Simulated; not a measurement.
**Sr: a listed cell, distorted in several ways**

Aim: see how energy, forces, stress and gap of Sr answer to further strains and shifts, swapped elements, distortions that keep the symmetry. Nothing is relaxed unless a step says so.

Program: an electronic-structure code. Level of theory: DFT r2SCAN, scalar-relativistic, plane waves, PAW. These are calculated values, not measurements.

1 further run of the same task is left out (set aside as unsound or not needed).

### 1 The starting structure

Symmetry: P6/mmm, No. 191, hexagonal system. The conventional cell has a = 10.988 Å, b = 10.988 Å, c = 4.421 Å, α = 90.00°, β = 90.00°, γ = 120.00°. Around Sr (site symmetry 6/mmm) lie 2 Sr at 4.42 Å.

Coordinates:

```
Sr
1.0
    10.98763    0.00000    0.00000
    -5.49381    9.51557    0.00000
     0.00000    0.00000    4.42111
Sr
1
Cartesian
  0.0000 0.0000 0.0000
```

The structure comes from the Materials Project (structure only).

### 2 A distortion that keeps the symmetry

The change: strain xx, yy, zz, yz, xz, xy = -4.8, -4.8, +1.2, +0.0, +0.0, +0.0 %.

input.yaml

```yaml
crystal:
  lattice:
    - [10.4586854592, 0.0, 0.0]
    - [-5.2293427296, 9.0574872978, 0.0]
    - [0.0, 0.0, 4.4735462973]
  atoms:
    - { symbol: Sr, position: [0.0, 0.0, 0.0] }
basis:
  ecutwfc: 500
kpoints:
  mp_grid: { grid: [6, 6, 8] }
hamiltonian:
  xc: r2scan
scf:
  occupations: { method: gaussian, width: 0.05 }
output:
  forces: true
  stress: true
  eigenvalues: true
  populations: true
```

The run is started by

```bash
dft run input.yaml --threads 1 --pin off --max-ram 2560MiB --backend cpu --events-out ev --progress --plain --runs-dir out
```

Log, cut to the lines that bear on the results:

```text
Warning: RAYON_NUM_THREADS=1 ignored (pool sized by the plan → 1); use --threads N
[...]
Pseudopotentials: kind: paw
Pseudopotential: Sr, paw, valence charge 10, recommended cutoff 500 eV (meta_gga), Sr.paw
Functional definition: r2SCAN
[...]
Crystal: 1 atoms, lattice volume = 423.776 Å³
Basis set: ecut = 500 eV, 10667 PW (Γ), exchange–correlation on 320×320×144 points (64 copies of the dense FFT grid, shifted against one another)
Bands: 9, of which v1, the nominal top of the filled ones, is band 5 counted from 1 (4 counted from 0)
Symmetry: 24 space group operations
Space group: P6/mmm (ITA 191), of the structure as read, at distance tolerance 7.5e-5 Å
k-points: 35 of 288
[...]
SCF iter   1: F=—  HF=-3553.554784 eV  |F-HF|=—  |Δ(HF+E_count)|=         —  Δρ=1.00e-3  dr2=3.76e-3  dr2_τ=3.25e-4  ethr=1.77e-3  ⟨swp⟩=8.8  Hψ=3318  notcnv=0
[...]
SCF iter   6: F=-3553.568064 eV  HF=-3553.568063 eV  |F-HF|=7.63e-7  |Δ(HF+E_count)|=   7.53e-6  Δρ=2.27e-6  dr2=6.74e-8  dr2_τ=1.58e-9  ethr=1.00e-9  ⟨swp⟩=6.7  Hψ=2406  notcnv=0
[...]
SCF converged after 6 iterations
Free energy (F): -3553.568064 eV
[...]
E sigma→0 (E₀):  -3553.567831 eV
Entropy (-TS):   -0.000467 eV (-0.467 meV/atom)
Fermi energy:    -0.930668 eV
[...]
--- Forces (eV/Å), atoms counted from 1 ---
  atom   1  Sr     0.00000000     0.00000000     0.00000000
[...]
--- Stress (GPa, compression-positive) ---
       -0.002537      -0.000000       0.000000
       -0.000000      -0.002537       0.000000
        0.000000       0.000000       0.105710
  P = ⅓ Tr σ = 0.0335 GPa (0.335 kbar)
--- Band table (eV; the first three rows and the last of 35) ---
  k-point 0: bands = ["-40.8105", "-22.1558", "-22.1558", "-21.9967", "-3.2555", "-0.4772", "-0.4772", "-0.3915", "0.0560"]
[...]
--- Löwdin populations: 1 site ---
  site symbol       q [e]
     0     Sr      9.8575
  spilling = 0.014253 (of n_electrons = 10.000000)
```

Run time: 62 s. Hardware: 1 thread of an x86-64 CPU, shared host; peak memory 1.5 GiB.

Site by site:

| atom | Löwdin electrons |
| --- | --- |
| Sr1 | 9.86 |

### 3 A run with other settings

input.yaml: that of step 2 with these lines changed.

```diff
@@ -15,6 +15,7 @@
   occupations: { method: gaussian, width: 0.05 }
+  convergence: { dr2_threshold: 1.0e-14 }
+  max_iter: 50
 output:
   forces: true
+  eigenvalues: true
   stress: true
-  eigenvalues: true
-  populations: true
```

The run is started by

```bash
dft run input.yaml --threads 1 --pin off --max-ram 2560MiB --backend cpu --events-out ev --progress --plain --runs-dir out
```

Log, cut to the lines that bear on the results:

```text
Warning: RAYON_NUM_THREADS=1 ignored (pool sized by the plan → 1); use --threads N
[...]
[... 3 set-up lines as earlier in the session ...]
[...]
Crystal: 1 atoms, lattice volume = 423.776 Å³
Basis set: ecut = 500 eV, 10667 PW (Γ), exchange–correlation on 320×320×144 points (64 copies of the dense FFT grid, shifted against one another)
Bands: 9, of which v1, the nominal top of the filled ones, is band 5 counted from 1 (4 counted from 0)
[... 2 set-up lines as earlier in the session ...]
k-points: 35 of 288
[...]
SCF iter   1: F=—  HF=-3553.554784 eV  |F-HF|=—  |Δ(HF+E_count)|=         —  Δρ=1.00e-3  dr2=3.76e-3  dr2_τ=3.25e-4  ethr=1.77e-3  ⟨swp⟩=8.8  Hψ=3318  notcnv=0
[...]
SCF iter  12: F=-3553.568064 eV  HF=-3553.568064 eV  |F-HF|=2.27e-12  |Δ(HF+E_count)|=  5.46e-12  Δρ=8.16e-10  dr2=2.26e-15  dr2_τ=4.70e-16  ethr=1.00e-12  ⟨swp⟩=5.5  Hψ=1236  notcnv=0
[...]
SCF converged after 12 iterations
Free energy (F): -3553.568064 eV
[...]
E sigma→0 (E₀):  -3553.567830 eV
Entropy (-TS):   -0.000468 eV (-0.468 meV/atom)
Fermi energy:    -0.930895 eV
[...]
--- Forces (eV/Å), atoms counted from 1 ---
  atom   1  Sr     0.00000000     0.00000000     0.00000000
[...]
--- Stress (GPa, compression-positive) ---
       -0.002548      -0.000000       0.000000
       -0.000000      -0.002548       0.000000
        0.000000       0.000000       0.105740
  P = ⅓ Tr σ = 0.0335 GPa (0.335 kbar)
--- Band table (eV; the first three rows and the last of 35) ---
  k-point 0: bands = ["-40.8108", "-22.1561", "-22.1561", "-21.9970", "-3.2558", "-0.4775", "-0.4775", "-0.3920", "0.0556"]
[...]
```

It took 62 s on 1 thread of an x86-64 CPU, shared host; peak memory 1.5 GiB.

### 4 Can this result be trusted?

The program finished normally. Convergence says nothing about whether the input makes sense.

Look at the input: scf.convergence.dr2_threshold is 1.0e-14. The risk: threshold needlessly tight. Here it did no harm, as the sound run's energy shows (within 1 meV an atom).

To undo it: delete scf.convergence.dr2_threshold (the default then holds).

| run | ending | energy change | pressure (GPa) | gap (eV) | force (eV/Å) | cycles | time |
| --- | --- | --- | --- | --- | --- | --- | --- |
| step 2 | converged | 0 | 0.0 | 0.14 | 0.00 | 6 | 62 s |
| altered | converged | 0.0 meV/atom | 0.0 | 0.14 | 0.00 | 12 | 62 s |

Same state: the changed convergence setting leaves the energy within 0.5 meV/atom. Cost: 12 SCF cycles against 6.

### 5 A change within the space group

Against the listed cell: strain xx, yy, zz, yz, xz, xy = -0.7, -0.7, -3.7, +0.0, +0.0, +0.0 %.

input.yaml

```yaml
crystal:
  lattice:
    - [10.9155511132, 0.0, 0.0]
    - [-5.4577755566, 9.4531445603, 0.0]
    - [0.0, 0.0, 4.2594760586]
  atoms:
    - { symbol: Sr, position: [0.0, 0.0, 0.0] }
basis:
  ecutwfc: 500
kpoints:
  mp_grid: { grid: [6, 6, 8] }
hamiltonian:
  xc: r2scan
scf:
  occupations: { method: gaussian, width: 0.05 }
output:
  forces: true
  stress: true
  eigenvalues: true
```

The run is started by

```bash
dft run input.yaml --threads 1 --pin off --max-ram 2560MiB --backend cpu --events-out ev --progress --plain --runs-dir out
```

Log:

```text
Warning: RAYON_NUM_THREADS=1 ignored (pool sized by the plan → 1); use --threads N
Engine: dft, x86_64-unknown-linux-gnu
[... 3 set-up lines as earlier in the session ...]
  parameter k0 = 0.174
  parameter k1 = 0.065
  parameter a1 = 4.9479
  exchange = r2scan_x(k0 = k0, k1 = k1, a1 = a1)
  correlation = r2scan_c
Crystal: 1 atoms, lattice volume = 439.520 Å³
Basis set: ecut = 500 eV, 11211 PW (Γ), exchange–correlation on 320×320×128 points (64 copies of the dense FFT grid, shifted against one another)
Bands: 9, of which v1, the nominal top of the filled ones, is band 5 counted from 1 (4 counted from 0)
[... 1 set-up line as earlier in the session ...]
Space group: P6/mmm (ITA 191), of the structure as read, at distance tolerance 7.6e-5 Å
k-points: 35 of 288
Non-local potential: Sr, projectors of the file, l = 0: 3, l = 1: 2, l = 2: 2
PAW form: soft (Blöchl's): semilocal exchange-correlation on the pseudo side does not see the compensation charge
PAW frozen core: Sr, regenerated for the run's functional (the file was generated under x = pbe(κ = 0.804, μ = 0.2195149727645171), c = pbe(β = 0.06672455060314922))
PAW one-centre angular grid: Sr, 302 points (default); XC on 160 Gauss nodes
Initial density: superposition of atomic densities (neutral atoms: chi_scale 0, normalization atom), corrected by the library's trained network
Initial wavefunctions: pseudopotential atomic-orbital guess
Functional: x = r2scan, c = r2scan; τ floored in thin density (d = 2e-4 eV/Å³)
SCF iter   1: F=—  HF=-3553.523694 eV  |F-HF|=—  |Δ(HF+E_count)|=         —  Δρ=1.07e-3  dr2=3.86e-3  dr2_τ=5.51e-4  ethr=1.77e-3  ⟨swp⟩=8.5  Hψ=3353  notcnv=0
preconditioner: auto → LDOS  [metal: Δε(μ)=0.038 eV  Ē_g=2.169 eV  σ=0.050 eV  W_gap=0.41  n_scr=18 (ndim 8)  ℏωp=2.5 eV  f_vac=0.623  D(μ)=4.42/eV (n_scr^D=18)  β→1.0]
SCF iter   2: F=—  HF=-3553.534562 eV  |F-HF|=—  |Δ(HF+E_count)|=   1.09e-2  Δρ=4.91e-4  dr2=1.57e-3  dr2_τ=8.40e-5  ethr=3.86e-5  ⟨swp⟩=2.5  Hψ=933  notcnv=0
SCF iter   3: F=—  HF=-3553.536389 eV  |F-HF|=—  |Δ(HF+E_count)|=   1.83e-3  Δρ=3.05e-4  dr2=7.22e-4  dr2_τ=1.48e-5  ethr=1.57e-5  ⟨swp⟩=2.6  Hψ=559  notcnv=0
SCF iter   4: F=—  HF=-3553.537208 eV  |F-HF|=—  |Δ(HF+E_count)|=   8.19e-4  Δρ=1.75e-4  dr2=2.00e-4  dr2_τ=3.21e-6  ethr=7.22e-6  ⟨swp⟩=2.7  Hψ=577  notcnv=0
SCF iter   5: F=—  HF=-3553.537898 eV  |F-HF|=—  |Δ(HF+E_count)|=   6.90e-4  Δρ=8.65e-5  dr2=1.15e-4  dr2_τ=5.25e-7  ethr=2.00e-6  ⟨swp⟩=2.3  Hψ=608  notcnv=0
SCF iter   6: F=—  HF=-3553.538151 eV  |F-HF|=—  |Δ(HF+E_count)|=   2.53e-4  Δρ=9.39e-5  dr2=1.39e-4  dr2_τ=8.57e-7  ethr=1.15e-6  ⟨swp⟩=2.8  Hψ=609  notcnv=0
SCF iter   7: F=—  HF=-3553.537923 eV  |F-HF|=—  |Δ(HF+E_count)|=   2.28e-4  Δρ=8.51e-5  dr2=1.13e-4  dr2_τ=7.40e-7  ethr=1.15e-6  ⟨swp⟩=2.6  Hψ=609  notcnv=0
SCF iter   8: F=—  HF=-3553.537701 eV  |F-HF|=—  |Δ(HF+E_count)|=   2.22e-4  Δρ=1.01e-4  dr2=1.24e-4  dr2_τ=1.90e-6  ethr=1.13e-6  ⟨swp⟩=2.6  Hψ=605  notcnv=0
SCF iter   9: F=—  HF=-3553.538053 eV  |F-HF|=—  |Δ(HF+E_count)|=   3.52e-4  Δρ=1.05e-4  dr2=1.49e-4  dr2_τ=1.83e-6  ethr=1.13e-6  ⟨swp⟩=2.9  Hψ=645  notcnv=0
SCF iter  10: F=—  HF=-3553.538143 eV  |F-HF|=—  |Δ(HF+E_count)|=   9.00e-5  Δρ=1.06e-4  dr2=1.28e-4  dr2_τ=1.88e-6  ethr=1.13e-6  ⟨swp⟩=2.4  Hψ=597  notcnv=0
[... 18 lines left out ...]
SCF iter  29: F=-3553.538889 eV  HF=-3553.538751 eV  |F-HF|=1.38e-4  |Δ(HF+E_count)|=   4.01e-4  Δρ=1.37e-4  dr2=2.66e-4  dr2_τ=1.11e-6  ethr=8.43e-7  ⟨swp⟩=2.8  Hψ=597  notcnv=0
SCF iter  30: F=-3553.537910 eV  HF=-3553.537844 eV  |F-HF|=6.60e-5  |Δ(HF+E_count)|=   9.07e-4  Δρ=8.43e-5  dr2=9.98e-5  dr2_τ=6.70e-7  ethr=8.43e-7  ⟨swp⟩=4.3  Hψ=899  notcnv=0
Mixer restart at iter 30: flushing history
iter 31 has the input of iteration 21 again, and its energy change is against the last iteration that had it
SCF iter  31: F=-3553.540771 eV  HF=-3553.540469 eV  |F-HF|=3.03e-4  |Δ(HF+E_count)|=   1.68e-8  Δρ=1.44e-4  dr2=2.94e-4  dr2_τ=7.57e-7  ethr=9.94e-7  ⟨swp⟩=4.8  Hψ=4751  notcnv=0
Mixer restart at iter 31: flushing history
iteration 31: the SCF's residuals had fallen too slowly under its mixing. It goes on by minimising its free energy, and can end on another state than longer mixing would; under `scf.algorithm: density_mixing` no SCF does so, but by `scf.convergence.dm_fallback`
SCF iter  32: F=—  HF=-3553.541344 eV  |F-HF|=—  |Δ(HF+E_count)|=   8.75e-4  Δρ=8.73e-5  dr2=1.15e-4  dr2_τ=1.03e-6  ethr=9.94e-7  ⟨swp⟩=4.2  Hψ=4596  notcnv=0
SCF iter  33: F=—  HF=-3553.541454 eV  |F-HF|=—  |Δ(HF+E_count)|=   1.10e-4  Δρ=1.85e-5  dr2=1.03e-6  dr2_τ=3.86e-7  ethr=9.94e-7  ⟨swp⟩=4.1  Hψ=1948  notcnv=0
SCF iter  34: F=—  HF=-3553.541455 eV  |F-HF|=—  |Δ(HF+E_count)|=   1.17e-6  Δρ=3.39e-6  dr2=5.36e-8  dr2_τ=1.41e-8  ethr=1.00e-9  ⟨swp⟩=5.8  Hψ=2044  notcnv=0
SCF iter  35: F=-3553.541455 eV  HF=-3553.541455 eV  |F-HF|=6.76e-10  |Δ(HF+E_count)|=   8.51e-9  Δρ=2.31e-7  dr2=3.31e-10  dr2_τ=2.29e-11  ethr=5.36e-10  ⟨swp⟩=3.3  Hψ=1264  notcnv=0
Error: SIGTERM received: cancelled by the caller after 35 completed SCF iterations
```

Wall time 4 min (1 thread of an x86-64 CPU, shared host).

The run hit its time limit, so its numbers aren't used.

(Continued in part 2 of 2.)
